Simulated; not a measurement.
# In₂O₃: energy over two strains, part 2 of 4

How does the energy of In2O3 (R-3c, No. 167; 10 atoms in the cell) change over two coordinates at once? A grid of runs gives the map.

DFT PBEsol, scalar-relativistic, plane waves, PAW. The steps go on from the part before.

## 3. Relaxing cell and atoms

Contents of input.yaml:

```yaml
crystal:
  lattice:
    - [2.7434996989, 1.5839602897, 4.83667]
    - [-2.7434996989, 1.5839602897, 4.83667]
    - [0.0, -3.1679205794, 4.83667]
  atoms:
    - { symbol: In, position: [0.35731, 0.35731, 0.35731] }
    - { symbol: In, position: [0.14269, 0.14269, 0.14269] }
    - { symbol: In, position: [0.64269, 0.64269, 0.64269] }
    - { symbol: In, position: [0.85731, 0.85731, 0.85731] }
    - { symbol: O, position: [0.548, 0.952, 0.25] }
    - { symbol: O, position: [0.25, 0.548, 0.952] }
    - { symbol: O, position: [0.952, 0.25, 0.548] }
    - { symbol: O, position: [0.452, 0.048, 0.75] }
    - { symbol: O, position: [0.75, 0.452, 0.048] }
    - { symbol: O, position: [0.048, 0.75, 0.452] }
basis:
  ecutwfc: 520.0
kpoints:
  mp_grid: { grid: [6, 6, 6] }
hamiltonian:
  xc: pbesol
scf:
  occupations: { method: gaussian, width: 0.02 }
output:
  forces: true
  stress: true
  eigenvalues: true
relax:
  adjacent_minimum: "off"
  f_tol: 0.005
  max_steps: 80
  cell: { stress_tol: 0.05 }
```

Launch:

```bash
dft run input.yaml --threads 2 --pin off --max-ram 4096MiB --backend cpu --events-out ev --progress --plain --runs-dir out
```

The program printed:

```text
Warning: RAYON_NUM_THREADS=2 ignored (pool sized by the plan → 2); use --threads N
Engine: dft, x86_64-unknown-linux-gnu
Pseudopotentials: kind: paw
Pseudopotential: In, paw, valence charge 13, recommended cutoff 420 eV (normal), In.paw
Pseudopotential: O, paw, valence charge 6, recommended cutoff 420 eV (normal), O.paw
Functional definition: PBEsol
  exchange = pbesol_x
  correlation = pbesol_c
Crystal: 10 atoms, lattice volume = 126.109 Å³
Basis set: ecut = 520 eV, 3359 PW (Γ), exchange–correlation on 90×90×90 points (8 copies of the dense FFT grid, shifted against one another)
Bands: 54, of which v1, the nominal top of the filled ones, is band 44 counted from 1 (43 counted from 0)
Symmetry: 12 space group operations
Space group: R-3c (ITA 167), of the structure as read, at distance tolerance 5.0e-5 Å
k-points: 32 of 216
Non-local potential: In, projectors of the file, l = 0: 2, l = 1: 2, l = 2: 2, l = 3: 2
Non-local potential: O, projectors of the file, l = 0: 2, l = 1: 2, l = 2: 1
PAW form: soft (Blöchl's): semilocal exchange-correlation on the pseudo side does not see the compensation charge
PAW frozen core: In, regenerated for the run's functional, and the local potential with it (the file was generated under x = pbe(κ = 0.804, μ = 0.2195149727645171), c = pbe(β = 0.06672455060314922))
PAW frozen core: O, regenerated for the run's functional, and the local potential with it (the file was generated under x = pbe(κ = 0.804, μ = 0.2195149727645171), c = pbe(β = 0.06672455060314922))
PAW one-centre angular grid: In, 590 points (default); XC on 64 Gauss nodes
PAW one-centre angular grid: O, 110 points (default); XC on 64 Gauss nodes
Initial density: superposition of atomic densities (neutral atoms: chi_scale 0, normalization atom), corrected by the library's trained network
Initial wavefunctions: pseudopotential atomic-orbital guess
Functional: x = pbesol(κ = 0.804, μ = 0.12345679012345678), c = pbesol(β = 0.046)
SCF iter   1: F=—  HF=-25467.693421 eV  |F-HF|=—  |Δ(HF+E_count)|=         —  Δρ=1.64e-2  dr2=2.81e-1  ethr=1.77e-3  ⟨swp⟩=6.4  Hψ=7318  notcnv=0  defer=4
preconditioner: auto → Resta (q_TF=auto, 2.569 Å⁻¹)  ε∞=4.7  [insulator: Δε(μ)=1.052 eV  Ē_g=16.202 eV  σ=0.020 eV  W_gap=1.00  n_scr=32 (ndim 8)  ℏωp=31.0 eV  f_vac=0.020  D(μ)=0.00/eV (n_scr^D=0)  ε∞_Penn≈4.7]
SCF iter   2: F=—  HF=-25467.618066 eV  |F-HF|=—  |Δ(HF+E_count)|=   7.54e-2  Δρ=3.18e-3  dr2=5.60e-3  ethr=3.19e-4  ⟨swp⟩=2.0  Hψ=2644  notcnv=0  defer=148
SCF iter   3: F=—  HF=-25467.616618 eV  |F-HF|=—  |Δ(HF+E_count)|=   1.45e-3  Δρ=1.29e-3  dr2=1.30e-3  ethr=6.36e-6  ⟨swp⟩=2.2  Hψ=2955  notcnv=0  defer=148
SCF iter   4: F=—  HF=-25467.616506 eV  |F-HF|=—  |Δ(HF+E_count)|=   1.12e-4  Δρ=4.82e-4  dr2=2.23e-4  ethr=1.48e-6  ⟨swp⟩=1.0  Hψ=1580  notcnv=0  defer=148
SCF iter   5: F=—  HF=-25467.616499 eV  |F-HF|=—  |Δ(HF+E_count)|=   6.92e-6  Δρ=7.93e-5  dr2=1.06e-5  ethr=2.53e-7  ⟨swp⟩=2.8  Hψ=2919  notcnv=0  defer=148
SCF iter   6: F=—  HF=-25467.616585 eV  |F-HF|=—  |Δ(HF+E_count)|=   8.62e-5  Δρ=1.07e-5  dr2=1.96e-7  ethr=1.21e-8  ⟨swp⟩=3.0  Hψ=3407  notcnv=0  defer=148
SCF iter   7: F=-25467.616585 eV  HF=-25467.616585 eV  |F-HF|=3.70e-9  |Δ(HF+E_count)|=   1.05e-7  Δρ=2.01e-6  dr2=6.64e-9  ethr=1.14e-10  ⟨swp⟩=10.5  Hψ=7806  notcnv=0
SCF 1 converged in 7 iterations: F = -25467.616585 eV  dr2 = 6.64e-9
relax step   1: F+E_penalty+E_count = -25467.61658528 eV  Δ(F+E_penalty+E_count) = +0.000e0 eV  max|allowed force component| = 1.600e-1 eV/Å  Δτ_max = 0.0000 Å  P = +2.009 GPa  Ω = 126.109 Å³  (7 SCF iters, dr2 threshold 1.00e-7 eV, accepted)
Crystal: 10 atoms, lattice volume = 127.478 Å³
Basis set: ecut = 520 eV, 3397 PW (Γ), exchange–correlation on 90×90×90 points (8 copies of the dense FFT grid, shifted against one another)
Initial density: handed on by an earlier stage of this run
Initial wavefunctions: those handed on with the density
iter 1 solved again at ethr=6.98e-6 eV; its pass at ethr=3.10e-3 eV (dr2=6.14e-3 eV) is discarded
SCF iter   1: F=—  HF=-25467.631361 eV  |F-HF|=—  |Δ(HF+E_count)|=         —  Δρ=2.67e-3  dr2=6.04e-3  ethr=6.98e-6  ⟨swp⟩=3.5  Hψ=7253  notcnv=0
preconditioner: auto → Resta (q_TF=auto, 2.565 Å⁻¹)  ε∞=4.7  [insulator: Δε(μ)=1.099 eV  Ē_g=16.127 eV  σ=0.020 eV  W_gap=1.00  n_scr=32 (ndim 8)  ℏωp=30.9 eV  f_vac=0.018  D(μ)=0.00/eV (n_scr^D=0)  ε∞_Penn≈4.7]
SCF iter   2: F=—  HF=-25467.629637 eV  |F-HF|=—  |Δ(HF+E_count)|=   1.72e-3  Δρ=9.47e-4  dr2=5.79e-4  ethr=6.86e-6  ⟨swp⟩=3.0  Hψ=3457  notcnv=0
SCF iter   3: F=—  HF=-25467.629600 eV  |F-HF|=—  |Δ(HF+E_count)|=   3.69e-5  Δρ=3.71e-4  dr2=1.01e-4  ethr=6.58e-7  ⟨swp⟩=2.0  Hψ=2362  notcnv=0
SCF iter   4: F=—  HF=-25467.629602 eV  |F-HF|=—  |Δ(HF+E_count)|=   1.54e-6  Δρ=1.01e-4  dr2=1.12e-5  ethr=1.15e-7  ⟨swp⟩=2.5  Hψ=3265  notcnv=0
SCF iter   5: F=-25467.629605 eV  HF=-25467.629605 eV  |F-HF|=2.13e-7  |Δ(HF+E_count)|=   2.79e-6  Δρ=1.72e-5  dr2=3.20e-7  ethr=1.14e-9  ⟨swp⟩=3.8  Hψ=7430  notcnv=0
SCF 2 converged in 5 iterations: F = -25467.629605 eV  dr2 = 3.20e-7
relax step   2: F+E_penalty+E_count = -25467.62960481 eV  Δ(F+E_penalty+E_count) = -1.302e-2 eV  max|allowed force component| = 8.642e-2 eV/Å  Δτ_max = 0.0135 Å  P = -0.028 GPa  Ω = 127.478 Å³  energy of the carried Pulay correction = -1.385e-4 eV  (5 SCF iters, dr2 threshold 1.00e-6 eV, accepted)
Crystal: 10 atoms, lattice volume = 127.506 Å³
Basis set: ecut = 520 eV, 3407 PW (Γ), exchange–correlation on 90×90×90 points (8 copies of the dense FFT grid, shifted against one another)
iter 1 solved again at ethr=5.55e-7 eV; its pass at ethr=3.10e-3 eV (dr2=4.88e-4 eV) is discarded
SCF iter   1: F=—  HF=-25467.630949 eV  |F-HF|=—  |Δ(HF+E_count)|=         —  Δρ=7.96e-4  dr2=5.28e-4  ethr=5.55e-7  ⟨swp⟩=2.6  Hψ=7398  notcnv=0
preconditioner: auto → Resta (q_TF=auto, 2.565 Å⁻¹)  ε∞=4.7  [insulator: Δε(μ)=1.113 eV  Ē_g=16.137 eV  σ=0.020 eV  W_gap=1.00  n_scr=32 (ndim 8)  ℏωp=30.8 eV  f_vac=0.018  D(μ)=0.00/eV (n_scr^D=0)  ε∞_Penn≈4.7]
SCF iter   2: F=—  HF=-25467.630760 eV  |F-HF|=—  |Δ(HF+E_count)|=   1.89e-4  Δρ=3.14e-4  dr2=6.92e-5  ethr=5.55e-7  ⟨swp⟩=2.0  Hψ=2368  notcnv=0
SCF iter   3: F=—  HF=-25467.630739 eV  |F-HF|=—  |Δ(HF+E_count)|=   2.09e-5  Δρ=6.09e-5  dr2=2.93e-6  ethr=7.87e-8  ⟨swp⟩=2.0  Hψ=2385  notcnv=0
SCF iter   4: F=-25467.630739 eV  HF=-25467.630740 eV  |F-HF|=8.72e-8  |Δ(HF+E_count)|=   8.68e-7  Δρ=1.21e-5  dr2=2.37e-7  ethr=6.58e-10  ⟨swp⟩=7.0  Hψ=7725  notcnv=0
SCF 3 converged in 4 iterations: F = -25467.630739 eV  dr2 = 2.37e-7
relax step   3: F+E_penalty+E_count = -25467.63073948 eV  Δ(F+E_penalty+E_count) = -1.135e-3 eV  max|allowed force component| = 2.493e-2 eV/Å  Δτ_max = 0.0039 Å  P = -0.092 GPa  Ω = 127.506 Å³  energy of the carried Pulay correction = -1.413e-4 eV  (4 SCF iters, dr2 threshold 5.79e-7 eV, accepted)
Crystal: 10 atoms, lattice volume = 127.455 Å³
Basis set: ecut = 520 eV, 3409 PW (Γ), exchange–correlation on 90×90×90 points (8 copies of the dense FFT grid, shifted against one another)
iter 1 solved again at ethr=4.94e-8 eV; its pass at ethr=3.10e-3 eV (dr2=4.35e-5 eV) is discarded
SCF iter   1: F=—  HF=-25467.631010 eV  |F-HF|=—  |Δ(HF+E_count)|=         —  Δρ=2.26e-4  dr2=4.22e-5  ethr=4.94e-8  ⟨swp⟩=2.8  Hψ=7012  notcnv=0
preconditioner: auto → Resta (q_TF=auto, 2.565 Å⁻¹)  ε∞=4.7  [insulator: Δε(μ)=1.117 eV  Ē_g=16.142 eV  σ=0.020 eV  W_gap=1.00  n_scr=32 (ndim 8)  ℏωp=30.9 eV  f_vac=0.018  D(μ)=0.00/eV (n_scr^D=0)  ε∞_Penn≈4.7]
SCF iter   2: F=—  HF=-25467.630997 eV  |F-HF|=—  |Δ(HF+E_count)|=   1.27e-5  Δρ=9.04e-5  dr2=5.67e-6  ethr=4.79e-8  ⟨swp⟩=2.1  Hψ=2443  notcnv=0
SCF iter   3: F=—  HF=-25467.630996 eV  |F-HF|=—  |Δ(HF+E_count)|=   1.05e-6  Δρ=2.76e-5  dr2=7.33e-7  ethr=6.44e-9  ⟨swp⟩=2.0  Hψ=2765  notcnv=0
SCF iter   4: F=—  HF=-25467.630996 eV  |F-HF|=—  |Δ(HF+E_count)|=   2.70e-8  Δρ=1.04e-5  dr2=1.26e-7  ethr=8.33e-10  ⟨swp⟩=2.1  Hψ=2326  notcnv=0
SCF iter   5: F=-25467.630996 eV  HF=-25467.630996 eV  |F-HF|=1.44e-9  |Δ(HF+E_count)|=   2.67e-8  Δρ=2.21e-6  dr2=7.06e-9  ethr=6.16e-11  ⟨swp⟩=5.2  Hψ=5916  notcnv=0
SCF 4 converged in 5 iterations: F = -25467.630996 eV  dr2 = 7.06e-9
relax step   4: F+E_penalty+E_count = -25467.63099639 eV  Δ(F+E_penalty+E_count) = -2.569e-4 eV  max|allowed force component| = 1.432e-2 eV/Å  Δτ_max = 0.0011 Å  P = +0.008 GPa  Ω = 127.455 Å³  energy of the carried Pulay correction = -1.362e-4 eV  (5 SCF iters, dr2 threshold 5.42e-8 eV, accepted)
Crystal: 10 atoms, lattice volume = 127.468 Å³
iter 1 solved again at ethr=6.14e-8 eV; its pass at ethr=3.10e-3 eV (dr2=5.41e-5 eV) is discarded
SCF iter   1: F=—  HF=-25467.630989 eV  |F-HF|=—  |Δ(HF+E_count)|=         —  Δρ=2.46e-4  dr2=5.36e-5  ethr=6.14e-8  ⟨swp⟩=2.5  Hψ=6689  notcnv=0
preconditioner: auto → Resta (q_TF=auto, 2.565 Å⁻¹)  ε∞=4.7  [insulator: Δε(μ)=1.119 eV  Ē_g=16.144 eV  σ=0.020 eV  W_gap=1.00  n_scr=32 (ndim 8)  ℏωp=30.9 eV  f_vac=0.018  D(μ)=0.00/eV (n_scr^D=0)  ε∞_Penn≈4.7]
SCF iter   2: F=—  HF=-25467.630975 eV  |F-HF|=—  |Δ(HF+E_count)|=   1.43e-5  Δρ=9.04e-5  dr2=6.48e-6  ethr=6.09e-8  ⟨swp⟩=2.0  Hψ=2368  notcnv=0
SCF iter   3: F=—  HF=-25467.631056 eV  |F-HF|=—  |Δ(HF+E_count)|=   8.08e-5  Δρ=1.80e-5  dr2=3.28e-7  ethr=7.36e-9  ⟨swp⟩=2.0  Hψ=2434  notcnv=0
SCF iter   4: F=—  HF=-25467.631056 eV  |F-HF|=—  |Δ(HF+E_count)|=   1.79e-7  Δρ=1.18e-5  dr2=1.61e-7  ethr=3.72e-10  ⟨swp⟩=2.0  Hψ=3092  notcnv=0
SCF iter   5: F=-25467.631056 eV  HF=-25467.631056 eV  |F-HF|=4.73e-10  |Δ(HF+E_count)|=   1.99e-8  Δρ=2.41e-6  dr2=1.22e-8  ethr=1.46e-11  ⟨swp⟩=3.3  Hψ=7038  notcnv=0
SCF 5 converged in 5 iterations: F = -25467.631056 eV  dr2 = 1.22e-8
relax step   5: F+E_penalty+E_count = -25467.63105594 eV  Δ(F+E_penalty+E_count) = -5.955e-5 eV  max|allowed force component| = 1.449e-3 eV/Å  Δτ_max = 0.0014 Å  P = +0.019 GPa  Ω = 127.468 Å³  energy of the carried Pulay correction = -1.374e-4 eV  (5 SCF iters, dr2 threshold 1.28e-8 eV, accepted)
Initial wavefunctions: pseudopotential atomic-orbital guess (no wavefunctions were taken with the density)
iter 1 solved again at ethr=1.66e-8 eV; its pass at ethr=3.10e-3 eV (dr2=1.46e-5 eV) is discarded
SCF iter   1: F=—  HF=-25467.631131 eV  |F-HF|=—  |Δ(HF+E_count)|=         —  Δρ=7.59e-5  dr2=1.38e-7  ethr=1.66e-8  ⟨swp⟩=3.8  Hψ=12275  notcnv=0
preconditioner: auto → Resta (q_TF=auto, 2.565 Å⁻¹)  ε∞=4.7  [insulator: Δε(μ)=1.119 eV  Ē_g=16.143 eV  σ=0.020 eV  W_gap=1.00  n_scr=32 (ndim 8)  ℏωp=30.9 eV  f_vac=0.018  D(μ)=0.00/eV (n_scr^D=0)  ε∞_Penn≈4.7]
SCF iter   2: F=—  HF=-25467.631185 eV  |F-HF|=—  |Δ(HF+E_count)|=   5.40e-5  Δρ=3.83e-5  dr2=3.73e-8  ethr=1.57e-10  ⟨swp⟩=2.1  Hψ=2991  notcnv=0
SCF iter   3: F=—  HF=-25467.631195 eV  |F-HF|=—  |Δ(HF+E_count)|=   1.02e-5  Δρ=5.14e-7  dr2=4.48e-10  ethr=4.23e-11  ⟨swp⟩=2.7  Hψ=2543  notcnv=0
SCF iter   4: F=-25467.631195 eV  HF=-25467.631195 eV  |F-HF|=5.46e-11  |Δ(HF+E_count)|=  5.89e-10  Δρ=1.73e-7  dr2=4.77e-11  ethr=1.00e-12  ⟨swp⟩=5.2  Hψ=6411  notcnv=0
SCF 6 converged in 4 iterations: F = -25467.631195 eV  dr2 = 4.77e-11
relax step   6: F+E_penalty+E_count = -25467.63119546 eV  Δ(F+E_penalty+E_count) = -1.395e-4 eV  max|allowed force component| = 1.554e-3 eV/Å  Δτ_max = 0.0000 Å  P = +0.018 GPa  Ω = 127.468 Å³  stress off target by 1.85e-2 GPa  SCF on the basis re-selected at this cell (its energy is not comparable with the rows above)  (4 SCF iters)
basis re-selected at this cell: Δ(F+E_penalty+E_count) = -1.395e-4 eV, ΔP = -0.000 GPa vs the last step (what re-selecting the basis moved, of the pressure what is left beyond the Pulay correction that the steps carried, after the strain that the cell walked since its last selection, with what the two solves' SCF thresholds leave and, on support functions, any second-order correction that the steps lacked; it is no measure of the basis error at this ecutwfc). This SCF's stress stands 1.85e-2 GPa from its target on what of the cell is left free (relax.cell.stress_tol is 5.00e-2 GPa) and its largest allowed force component is 1.55e-3 eV/Å (relax.f_tol is 5.00e-3 eV/Å): within both
SCF converged after 4 iterations
Free energy (F): -25467.631195 eV
Harris-Foulkes:  -25467.631195 eV  (|F-HF|=5.46e-11)
Internal energy: -25467.631195 eV  (E = F + TS)
E sigma→0 (E₀):  -25467.631195 eV
Fermi energy:    9.244675 eV
--- Per-component energies (eV) ---
  E_band       = 16.623156
  E_kinetic    = 2028.708851
  E_local      = -5893.448113  (includes V_loc(G=0)·N_el)
  E_nonlocal   = 1780.804328
  E_hartree    = 2257.254437
  E_xc         = -1284.218130
  E_vxc        = -953.221756  (∫ρ·V_xc dr)
  E_paw        = -17273.781070  (= ΣΔE_a)
  E_vpaw       = -1460.733697  (= ΣTr[D̂ρ^β])
  E_aug_tail   = 0.004478  (compensation charges beyond the density's cutoff)
  E_ewald      = -7084.111314
  E_core_change = 1.155337  (= ΣΔE_core)
  E_smearing   = -0.000000  (= −TS)
  E_closure    = 0.000000  (closes the sum)
  Σ components = -25467.631195   (vs F -25467.631195, Δ=0.00e0)
--- Forces (eV/Å), atoms counted from 1 ---
  atom   1  In    -0.00000000    -0.00000000    -0.00155386
  atom   2  In    -0.00000000    -0.00000000     0.00155386
  atom   3  In     0.00000000     0.00000000     0.00155386
  atom   4  In     0.00000000     0.00000000    -0.00155386
  atom   5  O      0.00062385     0.00000000     0.00000000
  atom   6  O     -0.00031192     0.00054027     0.00000000
  atom   7  O     -0.00031192    -0.00054027     0.00000000
  atom   8  O     -0.00062385    -0.00000000    -0.00000000
  atom   9  O      0.00031192    -0.00054027    -0.00000000
  atom  10  O      0.00031192     0.00054027    -0.00000000
  max |Σ_I F_I| component: 6.88e-18 eV/Å
--- Stress (GPa, compression-positive) ---
        0.018466       0.000000      -0.000000
        0.000000       0.018466       0.000000
       -0.000000       0.000000       0.017961
  P = ⅓ Tr σ = 0.0183 GPa (0.183 kbar)
--- Band table (eV; the first three rows and the last of 32) ---
  k-point 0: bands = ["-8.8513", "-7.9451", "-7.9451", "-7.7320", "-7.7320", "-7.6448", "-3.5867", "-3.5867", "-3.4337", "-3.4291", "-3.4291", "-3.2988", "-3.2740", "-3.2740", "-3.2305", "-3.2305", "-3.1767", "-3.1767", "-3.0606", "-3.0580", "-3.0580", "-3.0459", "-2.7616", "-2.7616", "-2.0514", "-2.0514", "2.9969", "3.3404", "4.6215", "4.6215", "5.3461", "5.6776", "6.0139", "6.0139", "6.1899", "7.9129", "7.9129", "8.1833", "8.3009", "8.3009", "8.4216", "8.4216", "8.6348", "8.6348", "9.8036", "14.0496", "14.7995", "15.8008", "17.7384", "17.7384", "17.8604", "18.0670", "18.3848", "18.3848"]
  k-point 1: bands = ["-8.7737", "-7.9361", "-7.9301", "-7.8024", "-7.7485", "-7.6704", "-3.5701", "-3.5563", "-3.4572", "-3.4373", "-3.4078", "-3.3166", "-3.2626", "-3.2577", "-3.2500", "-3.2340", "-3.1882", "-3.1744", "-3.0818", "-3.0556", "-3.0544", "-2.9741", "-2.7882", "-2.7449", "-2.1675", "-2.0893", "3.1153", "3.3352", "4.2969", "4.9917", "5.1506", "5.8355", "6.1547", "6.4172", "6.6298", "7.1232", "7.7832", "7.8238", "8.1749", "8.1894", "8.4106", "8.4770", "8.4852", "8.6284", "10.7073", "14.3635", "14.6601", "15.5209", "16.7499", "17.2965", "18.1008", "18.1713", "18.9147", "18.9699"]
  k-point 2: bands = ["-8.5627", "-8.0030", "-7.9030", "-7.8858", "-7.7930", "-7.7347", "-3.5472", "-3.5076", "-3.4528", "-3.4291", "-3.3832", "-3.3372", "-3.3009", "-3.2800", "-3.2421", "-3.2328", "-3.1811", "-3.1581", "-3.1207", "-3.0568", "-3.0492", "-2.9001", "-2.7546", "-2.6978", "-2.3962", "-2.2242", "3.3658", "3.5907", "3.8567", "5.0383", "5.5695", "5.9809", "6.1438", "6.6195", "7.0048", "7.1281", "7.4131", "7.4712", "8.0091", "8.0470", "8.0732", "8.1518", "8.5475", "8.6851", "12.1329", "14.4284", "14.5568", "14.8226", "16.3639", "16.9318", "17.8515", "18.4982", "18.6473", "18.8367"]
  k-point 31: bands = ["-8.2865", "-8.2865", "-7.8410", "-7.8410", "-7.8410", "-7.8410", "-3.4837", "-3.4837", "-3.4677", "-3.4677", "-3.4677", "-3.4677", "-3.2966", "-3.2966", "-3.2966", "-3.2966", "-3.0743", "-3.0743", "-3.0743", "-3.0743", "-2.9556", "-2.9556", "-2.4938", "-2.4938", "-2.4938", "-2.4938", "3.6448", "3.6448", "5.0335", "5.0335", "5.7463", "5.7463", "5.7463", "5.7463", "6.6726", "6.6726", "7.5778", "7.5778", "7.5778", "7.5778", "8.4904", "8.4904", "8.4904", "8.4904", "12.9565", "12.9565", "15.7142", "15.7142", "16.8106", "16.8106", "18.2658", "18.2658", "18.2658", "18.2658"]
--- Relaxed structure (5 steps of the walk, 5 accepted, 1 SCFs on fresh bases) ---
  F+E_penalty+E_count = -25467.63119546 eV   max|allowed force component| = 1.554e-3 eV/Å   (the final SCF, on the basis selected at the relaxed cell)
  cell:  # Å, volume = 127.4676 Å³
    - [2.755997159876087, 1.5911757021403026, 4.844528239663899]
    - [-2.755997159876087, 1.5911757021403026, 4.844528239663899]
    - [-6.65625568707532e-34, -3.182351404280605, 4.844528239663899]
  atoms:
    - { symbol: In, position: [0.35745365532312395, 0.35745365532312395, 0.35745365532312395] }
    - { symbol: In, position: [0.14254634467687627, 0.14254634467687627, 0.14254634467687627] }
    - { symbol: In, position: [0.6425463446768763, 0.6425463446768763, 0.6425463446768763] }
    - { symbol: In, position: [0.8574536553231239, 0.8574536553231239, 0.8574536553231239] }
    - { symbol: O, position: [0.5458387895627603, 0.95416121043724, 0.25000000000000006] }
    - { symbol: O, position: [0.2500000000000001, 0.5458387895627603, 0.9541612104372401] }
    - { symbol: O, position: [0.9541612104372399, 0.25000000000000017, 0.5458387895627603] }
    - { symbol: O, position: [0.45416121043724, 0.04583878956276016, 0.75] }
    - { symbol: O, position: [0.7500000000000002, 0.45416121043724, 0.04583878956276022] }
    - { symbol: O, position: [0.04583878956276016, 0.75, 0.45416121043724] }
```

Wall time 33 s (2 threads of Intel Xeon Platinum 8375C at 2.90GHz (Ice Lake), shared host); peak memory 0.68 GiB.

Step by step:

```
step  energy from step 1 (eV/cell)  largest force component (eV/Å)  pressure (GPa)  volume (Å³)
   1                        0.0000                          0.1600            2.01       126.11
   2                       -0.0130                          0.0864           -0.03       127.48
   3                       -0.0142                          0.0249           -0.09       127.51
   4                       -0.0144                          0.0143            0.01       127.46
   5                       -0.0145                          0.0014            0.02       127.47
   6                       -0.0146                          0.0016            0.02       127.47
```

Step 1 is the start. Step 6 repeats the geometry before it on a plane-wave basis chosen anew for that cell, so its energy need not be comparable with the rows above.

Lengths and angles in the start's conventional setting:

|  | before | after | change |
| --- | --- | --- | --- |
| a (Å) | 5.487 | 5.512 | +0.5 % |
| b (Å) | 5.487 | 5.512 | +0.5 % |
| c (Å) | 14.510 | 14.534 | +0.2 % |
| volume (Å³/atom) | 12.61 | 12.75 | +1.1 % |
| shortest distance (Å) | 2.116 | 2.130 | +0.7 % |
| space group (0.01 Å) | R-3c | R-3c | same |

Forces and stress were held to the start's 12 operations: a distortion of lower symmetry was not tested.

(Continued in part 3 of 4.)
